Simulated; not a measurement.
# BaTiO3: random displacements

The task, for BaTiO3: compute energies and forces of randomly disturbed cells.

Method: DFT PBE+U, scalar-relativistic, plane waves, PAW.

1 further run of the same task is left out (set aside as unsound or not needed). Runs told in other sessions of the task aren't counted.

### Step 1. Starting point

The structure is orthorhombic, space group Amm2 (No. 38). The conventional cell has a = 4.008 Å, b = 5.747 Å, c = 5.772 Å, α = 90.00°, β = 90.00°, γ = 90.00°. Around Ba (site symmetry mm2) lie 12 O at 2.79 to 2.98 Å. Ti (site symmetry mm2) has 6 O at 1.89 to 2.19 Å in its first shell of neighbours. O (site symmetry mm2) is surrounded by 2 Ti at 2.01 Å and 4 Ba at 2.79 to 2.98 Å. 

Structure file:

```xyz
5
Lattice="4.0082 0.0000 0.0000 0.0000 2.8733 2.8859 0.0000 -2.8733 2.8859" Properties=species:S:1:pos:R:3 pbc="T T T"
Ba    0.0000    0.0000    0.0466
Ti    2.0041    0.0000    2.9997
O     0.0000    0.0000    2.8376
O     2.0041   -1.4056    4.2619
O     2.0041    1.4056    4.2619
```

This cell was relaxed beforehand with the same method: volume 13.29 Å³/atom, gap on the mesh 2.52 eV.

### Step 2. The reference cell

The reference gives a free energy of -10156.1309 eV, pressure 0.01 GPa, largest force 0.007 eV/Å and gap on the mesh 2.52 eV. It was computed beforehand with the settings of the runs below.

### Step 3. Next: random displacements

All atoms are moved at random with no net shift, in some cells together with a random strain.

### Step 4. At rms move = 0.211 Å

Contents of input.yaml:

```yaml
crystal:
  lattice:
    - [3.9404137518, -0.0738910174, -0.0180119932]
    - [-0.06593722, 2.8975820957, 2.5186962696]
    - [0.0399999444, -2.9242217407, 2.5452192637]
  atoms:
    - { symbol: Ba, position: [-0.0420484338, -0.0032626675, 0.0257405897] }
    - { symbol: Ti, position: [0.5354297873, 0.5637406153, 0.4873597042] }
    - { symbol: O, position: [0.0535311918, 0.4559408564, 0.5075094583] }
    - { symbol: O, position: [0.4975474095, 0.4808748239, 0.9666571526] }
    - { symbol: O, position: [0.4555400452, 0.9989263719, 0.5089530953] }
basis:
  ecutwfc: 420
kpoints:
  mp_grid: { grid: [6, 6, 6] }
hamiltonian:
  xc: pbe
  hubbard: { sites: [{ species: Ti, l: d, u_eff: 4.0 }] }
scf:
  occupations: { method: gaussian, width: 0.05 }
output:
  forces: true
  stress: true
  eigenvalues: true
```

Started as:

```
> dft run input.yaml --threads 2 --pin off --max-ram 5120MiB --backend cpu --events-out ev --progress --plain --runs-dir out
```

The log of the run, shortened:

```text
Warning: RAYON_NUM_THREADS=2 ignored (pool sized by the plan → 2); use --threads N
Ba: projections on atomic orbitals take those of the free atom [Kr 4d10] 5s2 5p6 6s2, of charge +0.00 (hamiltonian.pseudopotentials.projection_atoms); the dataset's partial waves leave at most 9.7e-6 of an orbital's norm unspanned inside its sphere
Ti: projections on atomic orbitals take those of the free atom [Ne] 3s2 3p6 3d2 4s2, of charge +0.00 (hamiltonian.pseudopotentials.projection_atoms); the dataset's partial waves leave at most 4.1e-7 of an orbital's norm unspanned inside its sphere
O: projections on atomic orbitals take those of the free atom [He] 2s2 2p4, of charge +0.00 (hamiltonian.pseudopotentials.projection_atoms); the dataset's partial waves leave at most 1.9e-8 of an orbital's norm unspanned inside its sphere
[...]
Pseudopotentials: kind: paw
Pseudopotential: Ba, paw, valence charge 10, recommended cutoff 420 eV (normal), Ba.paw
Pseudopotential: Ti, paw, valence charge 12, recommended cutoff 420 eV (normal), Ti.paw
Pseudopotential: O, paw, valence charge 6, recommended cutoff 420 eV (normal), O.paw
Functional definition: PBE
[...]
Crystal: 5 atoms, lattice volume = 58.061 Å³
Basis set: ecut = 420 eV, 1151 PW (Γ), exchange–correlation on 54×54×54 points (8 copies of the dense FFT grid, shifted against one another)
Bands: 25, of which v1, the nominal top of the filled ones, is band 20 counted from 1 (19 counted from 0)
Symmetry: 1 space group operations
Space group: P1 (ITA 1), of the structure as read, at distance tolerance 3.9e-5 Å
k-points: 112 of 216 (time reversal used)
[...]
SCF iter   1: F=—  HF=-10154.060331 eV  |F-HF|=—  |Δ(HF+E_count)|=         —  Δρ=5.96e-2  dr2=2.57e0  ethr=3.10e-3  ⟨swp⟩=7.9  Hψ=15611  notcnv=0
[...]
SCF iter   9: F=-10153.542620 eV  HF=-10153.542620 eV  |F-HF|=5.62e-9  |Δ(HF+E_count)|=   6.66e-7  Δρ=7.61e-6  dr2=3.32e-8  ethr=2.50e-10  ⟨swp⟩=13.0  Hψ=16847  notcnv=0
[...]
SCF converged after 9 iterations
Free energy (F): -10153.542620 eV
[...]
E sigma→0 (E₀):  -10153.542620 eV
Fermi energy:    13.551752 eV
[...]
--- Forces (eV/Å), atoms counted from 1 ---
  atom   1  Ba     2.17978278     1.26338329    -0.57120443
  atom   2  Ti    -1.60169760    -2.76898766    -2.68889821
  atom   3  O     -2.76465247     1.26176835     0.95428231
  atom   4  O      0.91547785    -0.92243120     1.93216183
  atom   5  O      1.27110331     1.16625396     0.37362055
[...]
--- Stress (GPa, compression-positive) ---
       20.106678       4.304705       1.203661
        4.304704      19.033507       7.174295
        1.203659       7.174295      53.613591
  P = ⅓ Tr σ = 30.9179 GPa (309.179 kbar)
--- Band table (eV; the first three rows and the last of 112) ---
  k-point 0: bands = ["-44.9159", "-21.3666", "-21.1727", "-21.1301", "-12.6857", "-5.1831", "-4.1564", "-4.0246", "1.8738", "2.0929", "2.3654", "8.7914", "9.2654", "9.8882", "10.0606", "10.3055", "10.9333", "11.4160", "11.8102", "12.2057", "14.7903", "15.2836", "15.9206", "16.7702", "17.0825"]
[...]
Occupation matrices written to <dir>
```

Wall time 15 s (2 threads of Arm Neoverse V2, shared host); peak memory 0.57 GiB.

### Step 5. rms move = 0.041 Å

Contents of input.yaml:

```yaml
crystal:
  lattice:
    - [3.9320382213, -0.0535722798, -0.0462803305]
    - [-0.0717249934, 2.824812285, 2.8148351063]
    - [0.0050813035, -2.8660724051, 2.8559145547]
  atoms:
    - { symbol: Ba, position: [0.0015450219, -0.0009760501, 0.0029476313] }
    - { symbol: Ti, position: [0.4941120624, 0.5274280282, 0.5147043415] }
    - { symbol: O, position: [0.0030591437, 0.4984468196, 0.4906395873] }
    - { symbol: O, position: [0.4932759469, 0.4942533316, 0.9909394054] }
    - { symbol: O, position: [0.5080078251, 0.9770678706, 0.4969890345] }
basis:
  ecutwfc: 420
kpoints:
  mp_grid: { grid: [6, 6, 6] }
hamiltonian:
  xc: pbe
  hubbard: { sites: [{ species: Ti, l: d, u_eff: 4.0 }] }
scf:
  occupations: { method: gaussian, width: 0.05 }
output:
  forces: true
  stress: true
  eigenvalues: true
```

Started as:

```
> dft run input.yaml --threads 2 --pin off --max-ram 5120MiB --backend cpu --events-out ev --progress --plain --runs-dir out
```

The log of the run, shortened:

```text
Warning: RAYON_NUM_THREADS=2 ignored (pool sized by the plan → 2); use --threads N
Ba: projections on atomic orbitals take those of the free atom [Kr 4d10] 5s2 5p6 6s2, of charge +0.00 (hamiltonian.pseudopotentials.projection_atoms); the dataset's partial waves leave at most 9.7e-6 of an orbital's norm unspanned inside its sphere
Ti: projections on atomic orbitals take those of the free atom [Ne] 3s2 3p6 3d2 4s2, of charge +0.00 (hamiltonian.pseudopotentials.projection_atoms); the dataset's partial waves leave at most 4.1e-7 of an orbital's norm unspanned inside its sphere
O: projections on atomic orbitals take those of the free atom [He] 2s2 2p4, of charge +0.00 (hamiltonian.pseudopotentials.projection_atoms); the dataset's partial waves leave at most 1.9e-8 of an orbital's norm unspanned inside its sphere
[...]
Pseudopotentials: kind: paw
[...]
SCF iter  10: F=-10155.970567 eV  HF=-10155.970567 eV  |F-HF|=9.91e-9  |Δ(HF+E_count)|=   6.93e-8  Δρ=5.51e-6  dr2=1.86e-8  ethr=2.50e-10  ⟨swp⟩=11.9  Hψ=14044  notcnv=0
[...]
SCF converged after 10 iterations
Free energy (F): -10155.970567 eV
[...]
E sigma→0 (E₀):  -10155.970567 eV
Fermi energy:    11.991519 eV
[...]
--- Forces (eV/Å), atoms counted from 1 ---
  atom   1  Ba    -0.07657253     0.12810956     0.24500206
  atom   2  Ti     0.08284561    -0.64988153    -0.82087177
  atom   3  O     -0.15718217    -0.24863437    -0.12480279
  atom   4  O      0.17915722    -0.01427040    -0.07677326
  atom   5  O     -0.02824199     0.78461860     0.77741395
[...]
--- Stress (GPa, compression-positive) ---
        9.730710       3.225297       2.700643
        3.225297       8.021052       3.796759
        2.700643       3.796759       9.331347
  P = ⅓ Tr σ = 9.0277 GPa (90.277 kbar)
--- Band table (eV; the first three rows and the last of 112) ---
[... band rows left out ...]
[...]
Occupation matrices written to <dir>
```

It took 17 s on 2 threads of Arm Neoverse V2, shared host; peak memory 0.59 GiB.

### Step 6. Changing settings: symmetry.detect false, xc rpbe

input.yaml, as its differences from that of step 5:

```diff
@@ -11,2 +11,3 @@
     - { symbol: O, position: [0.5080078251, 0.9770678706, 0.4969890345] }
+  symmetry: { detect: false }
 basis:
@@ -16,3 +17,3 @@
 hamiltonian:
-  xc: pbe
+  xc: rpbe
   hubbard: { sites: [{ species: Ti, l: d, u_eff: 4.0 }] }
@@ -22,3 +23,3 @@
   forces: true
+  eigenvalues: true
   stress: true
-  eigenvalues: true
```

Started as:

```
> dft run input.yaml --threads 2 --pin off --max-ram 5120MiB --backend cpu --events-out ev --progress --plain --runs-dir out
```

The log of the run, shortened:

```text
Warning: RAYON_NUM_THREADS=2 ignored (pool sized by the plan → 2); use --threads N
Ba: projections on atomic orbitals take those of the free atom [Kr 4d10] 5s2 5p6 6s2, of charge +0.00 (hamiltonian.pseudopotentials.projection_atoms); the dataset's partial waves leave at most 9.7e-6 of an orbital's norm unspanned inside its sphere
Ti: projections on atomic orbitals take those of the free atom [Ne] 3s2 3p6 3d2 4s2, of charge +0.00 (hamiltonian.pseudopotentials.projection_atoms); the dataset's partial waves leave at most 4.1e-7 of an orbital's norm unspanned inside its sphere
O: projections on atomic orbitals take those of the free atom [He] 2s2 2p4, of charge +0.00 (hamiltonian.pseudopotentials.projection_atoms); the dataset's partial waves leave at most 1.9e-8 of an orbital's norm unspanned inside its sphere
[...]
Pseudopotentials: kind: paw
[...]
SCF iter  10: F=-10174.866907 eV  HF=-10174.866907 eV  |F-HF|=2.59e-8  |Δ(HF+E_count)|=   2.85e-7  Δρ=9.04e-6  dr2=4.60e-8  ethr=2.50e-10  ⟨swp⟩=12.0  Hψ=14687  notcnv=0
[...]
SCF converged after 10 iterations
Free energy (F): -10174.866907 eV
[...]
E sigma→0 (E₀):  -10174.866907 eV
Fermi energy:    12.158606 eV
[...]
--- Forces (eV/Å), atoms counted from 1 ---
  atom   1  Ba    -0.07617211     0.12983262     0.23700412
  atom   2  Ti     0.08657548    -0.66415175    -0.84492030
  atom   3  O     -0.16624433    -0.25482226    -0.13508550
  atom   4  O      0.18262453    -0.03543469    -0.06947764
  atom   5  O     -0.02677136     0.82448816     0.81242890
[...]
--- Stress (GPa, compression-positive) ---
       14.146985       3.231880       2.705397
        3.231880      12.399002       3.818510
        2.705396       3.818511      13.698057
  P = ⅓ Tr σ = 13.4147 GPa (134.147 kbar)
--- Band table (eV; the first three rows and the last of 112) ---
[... band rows left out ...]
[...]
Occupation matrices written to <dir>
```

Run time: 18 s. Hardware: 2 threads of Arm Neoverse V2, shared host; peak memory 0.59 GiB.

| run | ending | energy change | pressure (GPa) | gap (eV) | force (eV/Å) | cycles | time |
| --- | --- | --- | --- | --- | --- | --- | --- |
| step 5 | converged | - | 9.0 | 2.59 | 1.10 | 10 | 17 s |
| variant | converged | not comparable | 13.4 | 2.64 | 1.16 | 10 | 18 s |

After a change of functional the difference of the totals has no physical meaning; the pressure goes from 9.0 to 13.4 GPa, the gap on the mesh goes from 2.59 to 2.64 eV and the largest force goes from 1.10 to 1.16 eV/Å. At this fixed cell a higher pressure means that this functional prefers a larger volume than the reference.

### Step 7. Point rms move = 0.327 Å

Contents of input.yaml:

```yaml
crystal:
  lattice:
    - [4.1336598286, -0.0686396426, -0.2561878622]
    - [-0.2336594473, 2.5840037337, 2.7293017956]
    - [-0.1352511514, -2.6158139103, 2.7609726802]
  atoms:
    - { symbol: Ba, position: [-0.0339134667, 0.0725646966, -0.0582744214] }
    - { symbol: Ti, position: [0.5066833402, 0.5112136807, 0.5062474549] }
    - { symbol: O, position: [0.0003548277, 0.4679756953, 0.504679055] }
    - { symbol: O, position: [0.5758096657, 0.5513812783, 1.0228560578] }
    - { symbol: O, position: [0.451065633, 0.8930846491, 0.5207118536] }
basis:
  ecutwfc: 420
kpoints:
  mp_grid: { grid: [6, 6, 6] }
hamiltonian:
  xc: pbe
  hubbard: { sites: [{ species: Ti, l: d, u_eff: 4.0 }] }
scf:
  occupations: { method: gaussian, width: 0.05 }
output:
  forces: true
  stress: true
  eigenvalues: true
```

Started as:

```
> dft run input.yaml --threads 2 --pin off --max-ram 5120MiB --backend cpu --events-out ev --progress --plain --runs-dir out
```

The log of the run, shortened:

```text
Warning: RAYON_NUM_THREADS=2 ignored (pool sized by the plan → 2); use --threads N
Ba: projections on atomic orbitals take those of the free atom [Kr 4d10] 5s2 5p6 6s2, of charge +0.00 (hamiltonian.pseudopotentials.projection_atoms); the dataset's partial waves leave at most 9.7e-6 of an orbital's norm unspanned inside its sphere
Ti: projections on atomic orbitals take those of the free atom [Ne] 3s2 3p6 3d2 4s2, of charge +0.00 (hamiltonian.pseudopotentials.projection_atoms); the dataset's partial waves leave at most 4.1e-7 of an orbital's norm unspanned inside its sphere
O: projections on atomic orbitals take those of the free atom [He] 2s2 2p4, of charge +0.00 (hamiltonian.pseudopotentials.projection_atoms); the dataset's partial waves leave at most 1.9e-8 of an orbital's norm unspanned inside its sphere
[...]
Pseudopotentials: kind: paw
[...]
SCF iter  11: F=-10151.207579 eV  HF=-10151.207579 eV  |F-HF|=2.12e-9  |Δ(HF+E_count)|=   1.54e-8  Δρ=3.55e-6  dr2=7.50e-9  ethr=2.50e-10  ⟨swp⟩=5.0  Hψ=10249  notcnv=0
[...]
SCF converged after 11 iterations
Free energy (F): -10151.207579 eV
[...]
E sigma→0 (E₀):  -10151.207579 eV
Fermi energy:    13.722467 eV
[...]
--- Forces (eV/Å), atoms counted from 1 ---
  atom   1  Ba     1.75583278    -4.63146249     0.98826955
  atom   2  Ti     1.45248352    -6.39324430    -8.40506952
  atom   3  O     -0.06007239     1.89447737    -0.46736060
  atom   4  O     -1.35722689    -1.37107240    -2.43128036
  atom   5  O     -1.79099488    10.50131192    10.31542107
[...]
--- Stress (GPa, compression-positive) ---
       26.358411      -4.433407       7.019434
       -4.433407      79.876978      20.132545
        7.019434      20.132544      54.741862
  P = ⅓ Tr σ = 53.6591 GPa (536.591 kbar)
--- Band table (eV; the first three rows and the last of 112) ---
[... band rows left out ...]
[...]
Occupation matrices written to <dir>
```

It took 17 s on 2 threads of Arm Neoverse V2, shared host; peak memory 0.57 GiB.

### Step 8. Changing settings: pseudopotentials.kind nc, mixing.algorithm msr1, mixing.beta 0.1, mixing.ndim 4, ecutwfc left out

input.yaml, as its differences from that of step 7:

```diff
@@ -11,4 +11,2 @@
     - { symbol: O, position: [0.451065633, 0.8930846491, 0.5207118536] }
-basis:
-  ecutwfc: 420
 kpoints:
@@ -18,7 +16,9 @@
   hubbard: { sites: [{ species: Ti, l: d, u_eff: 4.0 }] }
+  pseudopotentials: { kind: nc }
 scf:
   occupations: { method: gaussian, width: 0.05 }
+  mixing: { algorithm: msr1, beta: 0.1, ndim: 4 }
 output:
   forces: true
+  eigenvalues: true
   stress: true
-  eigenvalues: true
```

Started as:

```
> dft run input.yaml --threads 2 --pin off --max-ram 5120MiB --backend cpu --events-out ev --progress --plain --runs-dir out
```

The log of the run, shortened:

```text
Warning: RAYON_NUM_THREADS=2 ignored (pool sized by the plan → 2); use --threads N
[...]
Pseudopotentials: kind: nc
Pseudopotential: Ba, nc, valence charge 10, recommended cutoff 770 eV (normal), Ba.nc.paw
Pseudopotential: Ti, nc, valence charge 12, recommended cutoff 1155 eV (normal), Ti.nc.paw
Pseudopotential: O, nc, valence charge 6, recommended cutoff 1240 eV (normal), O.nc.paw
Functional definition: PBE
[...]
Crystal: 5 atoms, lattice volume = 58.738 Å³
Basis set: ecut = 1240 eV, 5809 PW (Γ), exchange–correlation on 96×90×90 points (8 copies of the dense FFT grid, shifted against one another)
Bands: 25, of which v1, the nominal top of the filled ones, is band 20 counted from 1 (19 counted from 0)
Symmetry: 1 space group operations
Space group: P1 (ITA 1), of the structure as read, at distance tolerance 3.9e-5 Å
k-points: 112 of 216 (time reversal used)
[...]
SCF iter   1: F=—  HF=-3773.214412 eV  |F-HF|=—  |Δ(HF+E_count)|=         —  Δρ=7.55e-2  dr2=3.22e0  ethr=3.10e-3  ⟨swp⟩=22.2  Hψ=30675  notcnv=0
[...]
SCF iter  12: F=-3772.277079 eV  HF=-3772.277079 eV  |F-HF|=1.82e-9  |Δ(HF+E_count)|=   4.18e-8  Δρ=7.73e-6  dr2=2.78e-8  ethr=2.50e-10  ⟨swp⟩=24.8  Hψ=20856  notcnv=0
[...]
SCF converged after 12 iterations
Free energy (F): -3772.277079 eV
[...]
E sigma→0 (E₀):  -3772.277079 eV
Fermi energy:    13.750350 eV
[...]
--- Forces (eV/Å), atoms counted from 1 ---
  atom   1  Ba     1.75449862    -4.63088090     0.98768927
  atom   2  Ti     1.49997258    -6.53924270    -8.57444131
  atom   3  O     -0.06141599     1.89275039    -0.46783092
  atom   4  O     -1.35970325    -1.37896513    -2.43606401
  atom   5  O     -1.83336855    10.65631320    10.49062168
[...]
--- Stress (GPa, compression-positive) ---
       26.254057      -4.555626       6.896509
       -4.555626      80.128218      20.570291
        6.896509      20.570291      55.107308
  P = ⅓ Tr σ = 53.8299 GPa (538.299 kbar)
--- Band table (eV; the first three rows and the last of 112) ---
[... band rows left out ...]
[...]
Occupation matrices written to <dir>
```

It took 61 s on 2 threads of Arm Neoverse V2, shared host; peak memory 1.1 GiB.

| run | ending | energy change | pressure (GPa) | gap (eV) | force (eV/Å) | cycles | time |
| --- | --- | --- | --- | --- | --- | --- | --- |
| step 7 | converged | - | 53.7 | 2.80 | 14.83 | 11 | 17 s |
| variant | converged | not comparable | 53.8 | 2.80 | 15.07 | 12 | 61 s |

Total energies don't compare across a change of potentials; the largest force goes from 14.83 to 15.07 eV/Å. The cutoff changed too. Cost: 12 SCF cycles against 11, 61 s against 17 s.

### Step 9. The scan collected

All points in order; energies are free energies above the reference cell:

| rms move (Å) | ΔE (meV/atom) | largest force (eV/Å) | shortest distance (Å) | pressure (GPa) | gap on the mesh (eV) |
| --- | --- | --- | --- | --- | --- |
| 0.000 | 0.0 | 0.01 | 1.89 | 0.0 | 2.52 |
| 0.041 | 32.1 | 1.10 | 1.79 | 9.0 | 2.59 |
| 0.211 | 517.7 | 4.18 | 1.70 | 30.9 | 2.44 |
| 0.327 | 984.7 | 14.83 | 1.49 | 53.7 | 2.80 |

### Step 10. Outcome

```
                                                                                                                           quantity                                                                                             value
                                                                                                                     costliest cell                                                          984.7 meV/atom at an rms move of 0.327 Å
                                                                   step 6, run with symmetry.detect false, xc rpbe (against step 5)  converged; the pressure goes from 9.0 to 13.4 GPa; the gap on the mesh goes from 2.59 to 2.64 eV
step 8, run with pseudopotentials.kind nc, mixing.algorithm msr1, mixing.beta 0.1, mixing.ndim 4, ecutwfc left out (against step 7)                                        converged; the largest force goes from 14.83 to 15.07 eV/Å
```

What this shows: The cost runs from 32.1 to 984.7 meV/atom. Energy over the square of the rms move lies between 9.2 and 19.4 eV/Å² per atom; a harmonic solid under isotropic random moves would keep it roughly constant, while strain and close contacts change it. The gap on the mesh stays between 2.44 and 2.80 eV.
